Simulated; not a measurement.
# BeH2F4: one candidate of a structure search, part 3 of 4

The task: take a trial cell of BeH2F4 to zero force and stress.

DFT PBE, scalar-relativistic, plane waves, PAW.

## (7) Rough relaxation on the coarse mesh (after the kick)

Input file input.yaml:

```yaml
crystal:
  lattice:
    - [2.9891766754, 0.0, 0.0]
    - [0.6875168979, 4.2094062293, 0.0]
    - [0.0087048704, 0.113253047, 4.7930647422]
  atoms:
    - { symbol: Be, position: [0.987658668, 0.014559787, 0.9506011891] }
    - { symbol: H, position: [0.5126532971, 0.9788260598, 0.6617013834] }
    - { symbol: H, position: [0.5095863751, 0.4877551049, 0.1413505174] }
    - { symbol: F, position: [0.6943321128, 0.2519856434, 0.1751563735] }
    - { symbol: F, position: [0.7828577546, 0.7993086179, 0.6956453203] }
    - { symbol: F, position: [0.2252426186, 0.2085714705, 0.7472355475] }
    - { symbol: F, position: [0.2876691739, 0.7589933165, 0.128309669] }
basis:
  ecutwfc: 420
kpoints:
  mp_grid: { grid: [6, 4, 4] }
hamiltonian:
  xc: pbe
scf:
  occupations: { method: gaussian, width: 0.1 }
  lower_state_search: "off"
output:
  forces: true
  stress: true
  eigenvalues: true
relax:
  adjacent_minimum: "off"
  f_tol: 0.04
  max_steps: 70
  cell: { stress_tol: 0.4 }
```

Command:

```sh
> dft run input.yaml --threads 1 --pin off --max-ram 2048MiB --backend cpu --events-out ev --progress --plain --runs-dir out
```

The log of the run:

```text
Warning: RAYON_NUM_THREADS=1 ignored (pool sized by the plan → 1); use --threads N
Engine: dft, aarch64-unknown-linux-gnu
Pseudopotentials: kind: paw
Pseudopotential: Be, paw, valence charge 2, recommended cutoff 420 eV (normal), Be.paw
Pseudopotential: H, paw, valence charge 1, recommended cutoff 420 eV (normal), H.paw
Pseudopotential: F, paw, valence charge 7, recommended cutoff 420 eV (normal), F.paw
Functional definition: PBE
  parameter kappa = 0.804
  parameter beta = 0.06672455060314922
  exchange = pbe_x(kappa = kappa, mu = beta*pi^2/3)
  correlation = pbe_c(beta = beta)
Crystal: 7 atoms, lattice volume = 60.309 Å³
Basis set: ecut = 420 eV, 1169 PW (Γ), exchange–correlation on 40×60×72 points (8 copies of the dense FFT grid, shifted against one another)
Bands: 23, of which v1, the nominal top of the filled ones, is band 16 counted from 1 (15 counted from 0)
Symmetry: 1 space group operations
Space group: P1 (ITA 1), of the structure as read, at distance tolerance 3.9e-5 Å
k-points: 52 of 96 (time reversal used)
Non-local potential: Be, projectors of the file, l = 0: 2, l = 1: 2, l = 2: 1
Non-local potential: H, projectors of the file, l = 0: 2, l = 1: 1
Non-local potential: F, projectors of the file, l = 0: 2, l = 1: 2, l = 2: 1
PAW form: soft (Blöchl's): semilocal exchange-correlation on the pseudo side does not see the compensation charge
PAW one-centre angular grid: Be, 110 points (default); XC on 64 Gauss nodes
PAW one-centre angular grid: H, 110 points (default); XC on 64 Gauss nodes
PAW one-centre angular grid: F, 110 points (default); XC on 64 Gauss nodes
Initial density: superposition of atomic densities (neutral atoms: chi_scale 0, normalization atom), corrected by the library's trained network
Initial wavefunctions: pseudopotential atomic-orbital guess
Functional: x = pbe(κ = 0.804, μ = 0.2195149727645171), c = pbe(β = 0.06672455060314922)
SCF iter   1: F=—  HF=-3361.597081 eV  |F-HF|=—  |Δ(HF+E_count)|=         —  Δρ=4.08e-3  dr2=7.85e-3  ethr=1.77e-3  ⟨swp⟩=5.4  Hψ=6170  notcnv=0  defer=5
preconditioner: auto → none  [insulator: Δε(μ)=8.289 eV  Ē_g=21.162 eV  σ=0.100 eV  W_gap=1.00  n_scr=12 (ndim 8)  ℏωp=27.0 eV  f_vac=0.149  D(μ)=0.00/eV (n_scr^D=0)  ε∞_Penn≈2.6]
SCF iter   2: F=—  HF=-3361.597318 eV  |F-HF|=—  |Δ(HF+E_count)|=   2.37e-4  Δρ=2.51e-3  dr2=1.99e-3  ethr=2.45e-5  ⟨swp⟩=2.0  Hψ=2285  notcnv=0  defer=15
SCF iter   3: F=—  HF=-3361.597212 eV  |F-HF|=—  |Δ(HF+E_count)|=   1.06e-4  Δρ=8.33e-4  dr2=1.82e-4  ethr=6.21e-6  ⟨swp⟩=2.0  Hψ=1679  notcnv=0  defer=15
SCF iter   4: F=—  HF=-3361.597428 eV  |F-HF|=—  |Δ(HF+E_count)|=   2.16e-4  Δρ=2.64e-4  dr2=2.19e-5  ethr=5.70e-7  ⟨swp⟩=2.1  Hψ=1712  notcnv=0  defer=15
SCF iter   5: F=—  HF=-3361.597382 eV  |F-HF|=—  |Δ(HF+E_count)|=   4.52e-5  Δρ=1.00e-4  dr2=3.03e-6  ethr=6.85e-8  ⟨swp⟩=2.0  Hψ=1684  notcnv=0  defer=15
SCF iter   6: F=—  HF=-3361.597385 eV  |F-HF|=—  |Δ(HF+E_count)|=   2.65e-6  Δρ=4.29e-5  dr2=5.10e-7  ethr=9.45e-9  ⟨swp⟩=2.0  Hψ=1690  notcnv=0  defer=15
SCF iter   7: F=-3361.597385 eV  HF=-3361.597385 eV  |F-HF|=2.86e-8  |Δ(HF+E_count)|=   3.46e-7  Δρ=9.97e-6  dr2=2.17e-8  ethr=3.13e-10  ⟨swp⟩=9.2  Hψ=6368  notcnv=0
SCF 1 converged in 7 iterations: F = -3361.597385 eV  dr2 = 2.17e-8
relax step   1: F+E_penalty+E_count = -3361.59738541 eV  Δ(F+E_penalty+E_count) = +0.000e0 eV  max|allowed force component| = 6.218e-1 eV/Å  Δτ_max = 0.0000 Å  P = +6.204 GPa  Ω = 60.309 Å³  (7 SCF iters, dr2 threshold 1.00e-7 eV, accepted)
Crystal: 7 atoms, lattice volume = 63.570 Å³
Basis set: ecut = 420 eV, 1243 PW (Γ), exchange–correlation on 40×60×72 points (8 copies of the dense FFT grid, shifted against one another)
Initial density: handed on by an earlier stage of this run
Initial wavefunctions: those handed on with the density
iter 1 solved again at ethr=5.22e-5 eV; its pass at ethr=3.10e-3 eV (dr2=1.67e-2 eV) is discarded
SCF iter   1: F=—  HF=-3361.787822 eV  |F-HF|=—  |Δ(HF+E_count)|=         —  Δρ=7.67e-3  dr2=1.62e-2  ethr=5.22e-5  ⟨swp⟩=1.0  Hψ=6470  notcnv=0
preconditioner: auto → none  [insulator: Δε(μ)=8.021 eV  Ē_g=20.828 eV  σ=0.100 eV  W_gap=1.00  n_scr=16 (ndim 8)  ℏωp=26.3 eV  f_vac=0.186  D(μ)=0.00/eV (n_scr^D=0)  ε∞_Penn≈2.6]
SCF iter   2: F=—  HF=-3361.784934 eV  |F-HF|=—  |Δ(HF+E_count)|=   2.89e-3  Δρ=3.43e-3  dr2=1.95e-3  ethr=5.07e-5  ⟨swp⟩=2.0  Hψ=1823  notcnv=0
SCF iter   3: F=—  HF=-3361.785142 eV  |F-HF|=—  |Δ(HF+E_count)|=   2.08e-4  Δρ=1.40e-3  dr2=3.27e-4  ethr=6.10e-6  ⟨swp⟩=2.0  Hψ=1774  notcnv=0
SCF iter   4: F=—  HF=-3361.785265 eV  |F-HF|=—  |Δ(HF+E_count)|=   1.23e-4  Δρ=3.04e-4  dr2=1.48e-5  ethr=1.02e-6  ⟨swp⟩=2.1  Hψ=1740  notcnv=0
SCF iter   5: F=—  HF=-3361.785281 eV  |F-HF|=—  |Δ(HF+E_count)|=   1.56e-5  Δρ=1.14e-4  dr2=4.57e-6  ethr=4.62e-8  ⟨swp⟩=2.0  Hψ=1989  notcnv=0
SCF iter   6: F=-3361.785280 eV  HF=-3361.785280 eV  |F-HF|=2.91e-8  |Δ(HF+E_count)|=   1.05e-6  Δρ=2.40e-5  dr2=1.16e-7  ethr=2.19e-9  ⟨swp⟩=3.3  Hψ=4750  notcnv=0
SCF 2 converged in 6 iterations: F = -3361.785280 eV  dr2 = 1.16e-7
relax step   2: F+E_penalty+E_count = -3361.78527953 eV  Δ(F+E_penalty+E_count) = -1.879e-1 eV  max|allowed force component| = 2.449e-1 eV/Å  Δτ_max = 0.0313 Å  P = +2.301 GPa  Ω = 63.570 Å³  energy of the carried Pulay correction = -1.698e-2 eV  (6 SCF iters, dr2 threshold 7.00e-7 eV, accepted)
Crystal: 7 atoms, lattice volume = 65.921 Å³
Basis set: ecut = 420 eV, 1287 PW (Γ), exchange–correlation on 40×60×72 points (8 copies of the dense FFT grid, shifted against one another)
iter 1 solved again at ethr=4.30e-5 eV; its pass at ethr=3.10e-3 eV (dr2=1.38e-2 eV) is discarded
SCF iter   1: F=—  HF=-3361.903754 eV  |F-HF|=—  |Δ(HF+E_count)|=         —  Δρ=7.73e-3  dr2=1.34e-2  ethr=4.30e-5  ⟨swp⟩=2.1  Hψ=6912  notcnv=0
preconditioner: auto → none  [insulator: Δε(μ)=7.940 eV  Ē_g=20.702 eV  σ=0.100 eV  W_gap=1.00  n_scr=16 (ndim 8)  ℏωp=25.9 eV  f_vac=0.200  D(μ)=0.00/eV (n_scr^D=0)  ε∞_Penn≈2.6]
SCF iter   2: F=—  HF=-3361.902187 eV  |F-HF|=—  |Δ(HF+E_count)|=   1.57e-3  Δρ=3.47e-3  dr2=1.78e-3  ethr=4.20e-5  ⟨swp⟩=2.0  Hψ=1724  notcnv=0
SCF iter   3: F=—  HF=-3361.902775 eV  |F-HF|=—  |Δ(HF+E_count)|=   5.89e-4  Δρ=1.31e-3  dr2=3.50e-4  ethr=5.57e-6  ⟨swp⟩=2.0  Hψ=1780  notcnv=0
SCF iter   4: F=—  HF=-3361.902975 eV  |F-HF|=—  |Δ(HF+E_count)|=   1.99e-4  Δρ=3.52e-4  dr2=1.78e-5  ethr=1.09e-6  ⟨swp⟩=2.0  Hψ=1766  notcnv=0
SCF iter   5: F=—  HF=-3361.902993 eV  |F-HF|=—  |Δ(HF+E_count)|=   1.84e-5  Δρ=9.84e-5  dr2=3.52e-6  ethr=5.57e-8  ⟨swp⟩=2.1  Hψ=1764  notcnv=0
SCF iter   6: F=-3361.902993 eV  HF=-3361.902993 eV  |F-HF|=1.08e-8  |Δ(HF+E_count)|=   7.14e-7  Δρ=2.28e-5  dr2=1.15e-7  ethr=2.19e-9  ⟨swp⟩=6.3  Hψ=5279  notcnv=0
SCF 3 converged in 6 iterations: F = -3361.902993 eV  dr2 = 1.15e-7
relax step   3: F+E_penalty+E_count = -3361.90299257 eV  Δ(F+E_penalty+E_count) = -1.177e-1 eV  max|allowed force component| = 3.170e-1 eV/Å  Δτ_max = 0.0374 Å  P = -0.320 GPa  Ω = 65.921 Å³  energy of the carried Pulay correction = -2.869e-2 eV  (6 SCF iters, dr2 threshold 7.00e-7 eV, accepted)
[... from here on, the SCF cycles and remarks between the steps are left out ...]
relax step   4: F+E_penalty+E_count = -3361.96903256 eV  Δ(F+E_penalty+E_count) = -6.604e-2 eV  max|allowed force component| = 1.842e-1 eV/Å  Δτ_max = 0.0641 Å  P = -1.230 GPa  Ω = 65.795 Å³  energy of the carried Pulay correction = -2.807e-2 eV  (6 SCF iters, dr2 threshold 7.00e-7 eV, accepted)
relax step   5: F+E_penalty+E_count = -3361.99139529 eV  Δ(F+E_penalty+E_count) = -2.236e-2 eV  max|allowed force component| = 2.952e-1 eV/Å  Δτ_max = 0.1086 Å  P = +1.197 GPa  Ω = 65.199 Å³  energy of the carried Pulay correction = -2.514e-2 eV  (6 SCF iters, dr2 threshold 7.00e-7 eV, accepted)
relax step   6: F+E_penalty+E_count = -3362.01559166 eV  Δ(F+E_penalty+E_count) = -2.420e-2 eV  max|allowed force component| = 5.555e-2 eV/Å  Δτ_max = 0.0574 Å  P = +0.025 GPa  Ω = 65.405 Å³  energy of the carried Pulay correction = -2.616e-2 eV  (6 SCF iters, dr2 threshold 7.00e-7 eV, accepted)
relax step   7: F+E_penalty+E_count = -3362.01674617 eV  Δ(F+E_penalty+E_count) = -1.155e-3 eV  max|allowed force component| = 3.387e-2 eV/Å  Δτ_max = 0.0238 Å  P = +0.027 GPa  Ω = 65.385 Å³  energy of the carried Pulay correction = -2.606e-2 eV  (5 SCF iters, dr2 threshold 6.68e-7 eV, accepted)
relax step   8: F+E_penalty+E_count = -3362.20221392 eV  Δ(F+E_penalty+E_count) = -1.855e-1 eV  max|allowed force component| = 3.402e-2 eV/Å  Δτ_max = 0.0000 Å  P = +3.594 GPa  Ω = 65.385 Å³  stress off target by 8.69e0 GPa  SCF on the basis re-selected at this cell (its energy is not comparable with the rows above)  (6 SCF iters)
relax step   9: F+E_penalty+E_count = -3362.31731786 eV  Δ(F+E_penalty+E_count) = -1.151e-1 eV  max|allowed force component| = 1.122e-1 eV/Å  Δτ_max = 0.0315 Å  P = +2.306 GPa  Ω = 67.701 Å³  energy of the carried Pulay correction = -1.375e-2 eV  (6 SCF iters, dr2 threshold 7.00e-7 eV, accepted)
relax step  10: F+E_penalty+E_count = -3362.38886996 eV  Δ(F+E_penalty+E_count) = -7.155e-2 eV  max|allowed force component| = 5.192e-2 eV/Å  Δτ_max = 0.0410 Å  P = +1.210 GPa  Ω = 69.998 Å³  energy of the carried Pulay correction = -3.169e-2 eV  (5 SCF iters, dr2 threshold 7.00e-7 eV, accepted)
relax step  11: F+E_penalty+E_count = -3362.38177403 eV  Δ(F+E_penalty+E_count) = +7.096e-3 eV  max|allowed force component| = 9.129e-2 eV/Å  Δτ_max = 0.0624 Å  P = -0.128 GPa  Ω = 73.471 Å³  energy of the carried Pulay correction = -6.864e-2 eV  (5 SCF iters, dr2 threshold 7.00e-7 eV, accepted)
relax step  12: F+E_penalty+E_count = -3362.38754692 eV  Δ(F+E_penalty+E_count) = -5.773e-3 eV  max|allowed force component| = 3.857e-2 eV/Å  Δτ_max = 0.0087 Å  P = +0.014 GPa  Ω = 73.133 Å³  energy of the carried Pulay correction = -6.477e-2 eV  (5 SCF iters, dr2 threshold 7.00e-7 eV, accepted)
relax step  13: F+E_penalty+E_count = -3362.53404824 eV  Δ(F+E_penalty+E_count) = -1.465e-1 eV  max|allowed force component| = 6.099e-2 eV/Å  Δτ_max = 0.0000 Å  P = +1.786 GPa  Ω = 73.133 Å³  stress off target by 4.87e0 GPa  SCF on the basis re-selected at this cell (its energy is not comparable with the rows above)  (6 SCF iters)
relax step  14: F+E_penalty+E_count = -3362.59139124 eV  Δ(F+E_penalty+E_count) = -5.734e-2 eV  max|allowed force component| = 2.912e-2 eV/Å  Δτ_max = 0.0385 Å  P = +1.433 GPa  Ω = 75.317 Å³  energy of the carried Pulay correction = -1.154e-2 eV  (5 SCF iters, dr2 threshold 7.00e-7 eV, accepted)
relax step  15: F+E_penalty+E_count = -3362.60879999 eV  Δ(F+E_penalty+E_count) = -1.741e-2 eV  max|allowed force component| = 5.840e-2 eV/Å  Δτ_max = 0.0443 Å  P = +0.452 GPa  Ω = 78.049 Å³  energy of the carried Pulay correction = -2.985e-2 eV  (5 SCF iters, dr2 threshold 7.00e-7 eV, accepted)
relax step  16: F+E_penalty+E_count = -3362.59483429 eV  Δ(F+E_penalty+E_count) = +1.397e-2 eV  max|allowed force component| = 2.279e-2 eV/Å  Δτ_max = 0.0245 Å  P = -0.015 GPa  Ω = 80.168 Å³  energy of the carried Pulay correction = -4.837e-2 eV  (5 SCF iters, dr2 threshold 7.00e-7 eV, accepted)
relax step  17: F+E_penalty+E_count = -3362.59074198 eV  Δ(F+E_penalty+E_count) = +4.092e-3 eV  max|allowed force component| = 1.640e-2 eV/Å  Δτ_max = 0.0085 Å  P = -0.018 GPa  Ω = 80.644 Å³  energy of the carried Pulay correction = -5.309e-2 eV  (7 SCF iters, accepted)
relax step  18: F+E_penalty+E_count = -3362.68149280 eV  Δ(F+E_penalty+E_count) = -9.075e-2 eV  max|allowed force component| = 1.803e-2 eV/Å  Δτ_max = 0.0000 Å  P = +0.781 GPa  Ω = 80.644 Å³  stress off target by 2.27e0 GPa  SCF on the basis re-selected at this cell (its energy is not comparable with the rows above)  (6 SCF iters)
relax step  19: F+E_penalty+E_count = -3362.69202622 eV  Δ(F+E_penalty+E_count) = -1.053e-2 eV  max|allowed force component| = 7.886e-3 eV/Å  Δτ_max = 0.0493 Å  P = +0.342 GPa  Ω = 84.487 Å³  energy of the carried Pulay correction = -2.005e-2 eV  (5 SCF iters, dr2 threshold 7.00e-7 eV, accepted)
relax step  20: F+E_penalty+E_count = -3362.68204809 eV  Δ(F+E_penalty+E_count) = +9.978e-3 eV  max|allowed force component| = 5.231e-2 eV/Å  Δτ_max = 0.0525 Å  P = -0.150 GPa  Ω = 86.633 Å³  energy of the carried Pulay correction = -3.456e-2 eV  (6 SCF iters, dr2 threshold 7.00e-7 eV, accepted)
relax step  21: F+E_penalty+E_count = -3362.69751238 eV  Δ(F+E_penalty+E_count) = -1.546e-2 eV  max|allowed force component| = 1.378e-1 eV/Å  Δτ_max = 0.0633 Å  P = +0.240 GPa  Ω = 83.310 Å³  energy of the carried Pulay correction = -1.243e-2 eV  (7 SCF iters, dr2 threshold 7.00e-7 eV, rejected (line search))
relax step  22: F+E_penalty+E_count = -3362.69113557 eV  Δ(F+E_penalty+E_count) = -9.087e-3 eV  max|allowed force component| = 9.724e-3 eV/Å  Δτ_max = 0.0181 Å  P = +0.028 GPa  Ω = 85.710 Å³  energy of the carried Pulay correction = -2.786e-2 eV  (8 SCF iters, accepted)
Basis set: ecut = 420 eV, 1661 PW (Γ), exchange–correlation on 60×64×72 points (8 copies of the dense FFT grid, shifted against one another)
iter 1 solved again at ethr=1.87e-6 eV; its pass at ethr=3.10e-3 eV (dr2=5.97e-4 eV) is discarded
SCF iter   1: F=—  HF=-3362.730161 eV  |F-HF|=—  |Δ(HF+E_count)|=         —  Δρ=1.14e-3  dr2=1.59e-4  ethr=1.87e-6  ⟨swp⟩=2.3  Hψ=8555  notcnv=0
preconditioner: auto → Resta (q_TF=auto, 2.315 Å⁻¹)  ε∞=2.3  [insulator: Δε(μ)=8.012 eV  Ē_g=20.256 eV  σ=0.100 eV  W_gap=1.00  n_scr=20 (ndim 8)  ℏωp=22.7 eV  f_vac=0.341  D(μ)=0.00/eV (n_scr^D=0)  ε∞_Penn≈2.3]
SCF iter   2: F=—  HF=-3362.731497 eV  |F-HF|=—  |Δ(HF+E_count)|=   1.34e-3  Δρ=5.02e-4  dr2=3.42e-5  ethr=4.98e-7  ⟨swp⟩=2.0  Hψ=1832  notcnv=0
SCF iter   3: F=—  HF=-3362.732085 eV  |F-HF|=—  |Δ(HF+E_count)|=   5.89e-4  Δρ=1.72e-4  dr2=3.17e-6  ethr=1.07e-7  ⟨swp⟩=2.2  Hψ=1755  notcnv=0
SCF iter   4: F=—  HF=-3362.732148 eV  |F-HF|=—  |Δ(HF+E_count)|=   6.33e-5  Δρ=7.55e-6  dr2=1.65e-8  ethr=9.92e-9  ⟨swp⟩=2.0  Hψ=2008  notcnv=0
SCF iter   5: F=-3362.732148 eV  HF=-3362.732148 eV  |F-HF|=3.09e-9  |Δ(HF+E_count)|=   2.37e-8  Δρ=2.90e-6  dr2=3.82e-9  ethr=1.40e-11  ⟨swp⟩=6.5  Hψ=5402  notcnv=0
SCF 23 converged in 5 iterations: F = -3362.732148 eV  dr2 = 3.82e-9
relax step  23: F+E_penalty+E_count = -3362.73214849 eV  Δ(F+E_penalty+E_count) = -4.101e-2 eV  max|allowed force component| = 1.001e-2 eV/Å  Δτ_max = 0.0000 Å  P = +0.381 GPa  Ω = 85.710 Å³  stress off target by 1.18e0 GPa  SCF on the basis re-selected at this cell (its energy is not comparable with the rows above)  (5 SCF iters)
basis re-selected at this cell: Δ(F+E_penalty+E_count) = -4.101e-2 eV, ΔP = +0.354 GPa vs the last step (what re-selecting the basis moved, of the pressure what is left beyond the Pulay correction that the steps carried, after the strain that the cell walked since its last selection, with what the two solves' SCF thresholds leave and, on support functions, any second-order correction that the steps lacked; it is no measure of the basis error at this ecutwfc). The dense FFT grid was sized anew with the basis: this SCF ran on 30×32×36 points, the steps before it on 30×30×32, so part of this shift can come from that change (see relax.cell in the input reference). This SCF's stress stands 1.18e0 GPa from its target on what of the cell is left free (relax.cell.stress_tol is 4.00e-1 GPa) and its largest allowed force component is 1.00e-2 eV/Å (relax.f_tol is 4.00e-2 eV/Å): not within both, so this SCF does not close the relaxation
Crystal: 7 atoms, lattice volume = 87.502 Å³
Basis set: ecut = 420 eV, 1691 PW (Γ), exchange–correlation on 60×64×72 points (8 copies of the dense FFT grid, shifted against one another)
iter 1 solved again at ethr=1.06e-5 eV; its pass at ethr=3.10e-3 eV (dr2=3.41e-3 eV) is discarded
SCF iter   1: F=—  HF=-3362.733508 eV  |F-HF|=—  |Δ(HF+E_count)|=         —  Δρ=3.42e-3  dr2=3.36e-3  ethr=1.06e-5  ⟨swp⟩=1.4  Hψ=7174  notcnv=0
preconditioner: auto → Resta (q_TF=auto, 2.307 Å⁻¹)  ε∞=2.2  [insulator: Δε(μ)=7.973 eV  Ē_g=20.174 eV  σ=0.100 eV  W_gap=1.00  n_scr=20 (ndim 8)  ℏωp=22.5 eV  f_vac=0.358  D(μ)=0.00/eV (n_scr^D=0)  ε∞_Penn≈2.2]
Step cancelled. What follows is not a result of the run: it is the report of the last solve that finished, which converged after 5 SCF iterations.
Free energy (F): -3362.732148 eV
Harris-Foulkes:  -3362.732148 eV  (|F-HF|=3.09e-9)
Internal energy: -3362.732148 eV  (E = F + TS)
E sigma→0 (E₀):  -3362.732148 eV
Fermi energy:    0.005178 eV
--- Per-component energies (eV) ---
  E_band       = -336.575746
  E_kinetic    = 872.429095
  E_local      = -3236.902963  (includes V_loc(G=0)·N_el)
  E_nonlocal   = 301.603642
  E_hartree    = 1222.497841
  E_xc         = -354.762483
  E_vxc        = -450.293790  (∫ρ·V_xc dr)
  E_paw        = -863.953522  (= ΣΔE_a)
  E_vpaw       = -268.414185  (= ΣTr[D̂ρ^β])
  E_aug_tail   = 0.006819  (compensation charges beyond the density's cutoff)
  E_ewald      = -1303.650576
  E_smearing   = -0.000000  (= −TS)
  E_closure    = -0.000000  (closes the sum)
  Σ components = -3362.732148   (vs F -3362.732148, Δ=0.00e0)
--- Forces (eV/Å), atoms counted from 1 ---
  atom   1  Be    -0.00005266    -0.00167985     0.00317046
  atom   2  H      0.00046869    -0.00002937     0.00310347
  atom   3  H     -0.00138121     0.00014506    -0.01001164
  atom   4  F     -0.00542207    -0.00467282    -0.00179662
  atom   5  F     -0.00412745    -0.00714658     0.00566622
  atom   6  F      0.00489979     0.00784715     0.00416174
  atom   7  F      0.00561549     0.00553624    -0.00429970
  max |Σ_I F_I| component: 6.07e-6 eV/Å
--- Stress (GPa, compression-positive) ---
        0.882657       0.556671      -0.011738
        0.556670       0.141529      -0.003681
       -0.011737      -0.003674       0.119351
  P = ⅓ Tr σ = 0.3812 GPa (3.812 kbar)
--- Band table (eV; the first three rows and the last of 52) ---
  k-point 0: bands = ["-25.2614", "-24.8082", "-23.8030", "-23.7631", "-10.1622", "-9.5101", "-6.1689", "-6.1451", "-6.0464", "-5.2653", "-4.7506", "-4.6988", "-4.6476", "-4.3835", "-4.2815", "-4.1602", "4.0179", "8.2058", "10.1874", "10.6376", "10.7619", "11.5876", "12.7386"]
  k-point 1: bands = ["-25.2494", "-24.8210", "-23.8023", "-23.7632", "-10.1564", "-9.5199", "-6.1798", "-6.0738", "-6.0554", "-5.2452", "-4.9079", "-4.7094", "-4.6629", "-4.4011", "-4.2580", "-4.1259", "4.5563", "7.3909", "10.4814", "10.9656", "11.0157", "11.8613", "12.8338"]
  k-point 2: bands = ["-25.2367", "-24.8344", "-23.8016", "-23.7633", "-10.1506", "-9.5295", "-6.1909", "-6.1000", "-5.9403", "-5.2056", "-5.1069", "-4.7201", "-4.6741", "-4.4198", "-4.2379", "-4.0928", "5.8292", "5.9388", "10.8541", "11.1333", "11.3301", "12.4155", "12.6719"]
  k-point 51: bands = ["-25.0142", "-24.8839", "-23.9788", "-23.8043", "-10.1283", "-9.1742", "-6.9320", "-6.4477", "-5.7396", "-5.1437", "-4.8492", "-4.7444", "-4.6909", "-4.3691", "-4.1183", "-4.0877", "8.0827", "8.1216", "8.2968", "8.6143", "10.8584", "11.6090", "11.8101"]
End of that report.
Error: SIGTERM received: cancelled by the caller after 1 completed SCF iterations
```

It took 6.6 min on 1 thread of Arm Neoverse N1, shared host.

The run hit its time limit, so its numbers aren't used.

## (8) Coarse relaxation, continued (after the kick)

The last step of the unfinished run is taken as the new start.

Input file input.yaml:

```yaml
crystal:
  lattice:
    - [-4.3252490174, -0.376187578, 0.0152760768]
    - [1.5245696779, 4.2550107602, -0.0421251441]
    - [-0.0023537907, -0.0692822896, -4.8062937967]
  atoms:
    - { symbol: Be, position: [3.70438e-05, 3.58295e-05, 0.069996552] }
    - { symbol: H, position: [0.5007662743, 0.0009239764, 0.2654754361] }
    - { symbol: H, position: [0.4993511356, 0.4991912071, 0.8882754724] }
    - { symbol: F, position: [0.2431523455, 0.2781888982, 0.8769184306] }
    - { symbol: F, position: [0.2118895229, 0.8746269359, 0.2615040556] }
    - { symbol: F, position: [0.7895941381, 0.1272011316, 0.2617082643] }
    - { symbol: F, position: [0.7552095398, 0.7198320213, 0.8761217888] }
basis:
  ecutwfc: 420
kpoints:
  mp_grid: { grid: [4, 4, 4] }
hamiltonian:
  xc: pbe
scf:
  occupations: { method: gaussian, width: 0.1 }
  lower_state_search: "off"
output:
  forces: true
  stress: true
  eigenvalues: true
relax:
  adjacent_minimum: "off"
  f_tol: 0.04
  max_steps: 70
  cell: { stress_tol: 0.4 }
```

Command:

```sh
> dft run input.yaml --threads 1 --pin off --max-ram 2048MiB --backend cpu --events-out ev --progress --plain --runs-dir out
```

The log of the run, shortened:

```text
[...]
relax step   8: F+E_penalty+E_count = -3362.75938664 eV  Δ(F+E_penalty+E_count) = -2.168e-2 eV  max|allowed force component| = 1.446e-2 eV/Å  Δτ_max = 0.0000 Å  P = +0.083 GPa  Ω = 91.831 Å³  stress off target by 3.70e-1 GPa  SCF on the basis re-selected at this cell (its energy is not [...]
SCF converged after 5 iterations
Free energy (F): -3362.759387 eV
[...]
E sigma→0 (E₀):  -3362.759387 eV
[...]
    - { symbol: H, position: [0.49935798748930094, 0.49928259099020744, 0.890965743243835] }
    - { symbol: F, position: [0.23324655436042105, 0.28700197048011156, 0.8810047384152986] }
    - { symbol: F, position: [0.21639065334459037, 0.9019912548984744, 0.2595975788535476] }
    - { symbol: F, position: [0.785031717470089, 0.09956224196030701, 0.2595891507457007] }
    - { symbol: F, position: [0.7652375254001014, 0.7114069585367326, 0.8805325410760423] }
```

It took 1.9 min on 1 thread of Arm Neoverse N1, shared host; peak memory 0.37 GiB.

(Part 3 of 4 ends here.)
